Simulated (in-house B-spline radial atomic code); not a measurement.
# Np⁸²⁺: excited configurations

Wanted: excitation energies of Np⁸²⁺ as differences of total energies (ΔSCF).

The numbers are computed with in-house B-spline radial atomic code version 1 (Dirac-Hartree-Fock, average of configuration, Fermi nucleus, basis-set limit), except any that are marked as measured or tabulated.

## (1) The system

* element: neptunium (Z = 93)
* charge: +82
* electrons: 11
* configuration: [Ne] 3s1
* Hamiltonian: Dirac-Coulomb
* nucleus: Fermi, rms radius 5.744 fm

Outer shells as boxes (Hund's rule):

[Ne] 3s1
```
[Ne] core
3s [↑ ]
```

The boxes draw the filling by Hund's rule, which heavy ions in jj coupling don't follow; these runs average over all states of the configuration.

Settings of the run:

```ini
Z = 93
electrons = 11.0
configuration = [Ne] 3s1
hamiltonian = dirac
method = hf
spin_polarised = False
nucleus = fermi
rms_radius = 5.743554869145866
mass_number = 237
atomic_mass = 237.04817164
speed_of_light = 137.035999084
```

The reference is known from an earlier run: -19095.093989 hartree in all. Up to eight levels, counted from the top:

| orbital | occupation | energy (eV) | <r> (bohr) |
| --- | --- | --- | --- |
| 1s1/2 | 2 | -128026.2 | 0.01343 |
| 2s1/2 | 2 | -30574.9 | 0.05484 |
| 2p1/2 | 2 | -29861.8 | 0.04434 |
| 2p3/2 | 4 | -25693.0 | 0.05426 |
| 3s1/2 | 1 | -12527.7 | 0.1340 |

## (2) [Ne] 3p1

Settings of the run:

```ini
Z = 93
electrons = 11.0
configuration = [Ne] 3p1
hamiltonian = dirac
method = hf
spin_polarised = False
nucleus = fermi
rms_radius = 5.743554869145866
mass_number = 237
atomic_mass = 237.04817164
speed_of_light = 137.035999084
```

## (3) Run with [Ne] 4p1

Changes to the settings of step 2:

```diff
@@ -2,3 +2,3 @@
 electrons = 11.0
-configuration = [Ne] 3p1
+configuration = [Ne] 4p1
 hamiltonian = dirac
```

## (4) [He] 2s1 2p6 3s1 5g1

Changes to the settings of step 3:

```diff
@@ -2,3 +2,3 @@
 electrons = 11.0
-configuration = [Ne] 4p1
+configuration = [He] 2s1 2p6 3s1 5g1
 hamiltonian = dirac
```

## (5) Configuration [Ne] 6p1

Changes to the settings of step 4:

```diff
@@ -2,3 +2,3 @@
 electrons = 11.0
-configuration = [He] 2s1 2p6 3s1 5g1
+configuration = [Ne] 6p1
 hamiltonian = dirac
```

## (6) Configuration [He] 2s2 2p5 3s1 4d1

Changes to the settings of step 5:

```diff
@@ -2,3 +2,3 @@
 electrons = 11.0
-configuration = [Ne] 6p1
+configuration = [He] 2s2 2p5 3s1 4d1
 hamiltonian = dirac
```

**Question.** How far above the reference does each configuration lie (order and size, in eV)?

The runs gave:

| net move | configuration | energy above the reference (eV) | with Breit, QED, recoil (eV) | largest <r> (bohr) |
| --- | --- | --- | --- | --- |
| 3s → 3p | [Ne] 3p1 | 1000.67 | 991.43 | 0.139 |
| 3s → 4p | [Ne] 4p1 | 6177.33 | 6157.05 | 0.260 |
| 3s → 6p | [Ne] 6p1 | 9771.21 | 9745.72 | 0.611 |
| 2p → 4d | [He] 2s2 2p5 3s1 4d1 | 21023.8 | 20955.4 | 0.245 |
| 2s → 5g | [He] 2s1 2p6 3s1 5g1 | 26790.1 | 26685.1 | 0.329 |

Quantum defects of the promoted electron, δ = n − ζ/√(−2ε) with ζ = 83 and ε its orbital energy in hartree:

| promotion | δ |
| --- | --- |
| 3s → 4p | 0.158 |
| 3s → 6p | 0.169 |
| 2p → 4d | 0.065 |
| 2s → 5g | 0.014 |

What this shows: At the bottom stands 3s → 3p (1000.67 eV), at the top 2s → 5g (26790.1 eV). 2 of them lie more than 2 % above the ionisation threshold that Koopmans' theorem gives (12527.7 eV), where such states can decay by emitting an electron. Of those tabulated, the defect is largest for 6p (0.17) and least for 5g (0.01). Two partly filled shells share a symmetry and can mix in the average, which may lower the energy, for: 2s → 5g. These are averages over configurations, without correlation, not spectroscopic levels.

Time and hardware: 6 timed runs behind this took 0.32 to 1 s of wall time each (median 0.45 s), on one thread (processor not recorded).
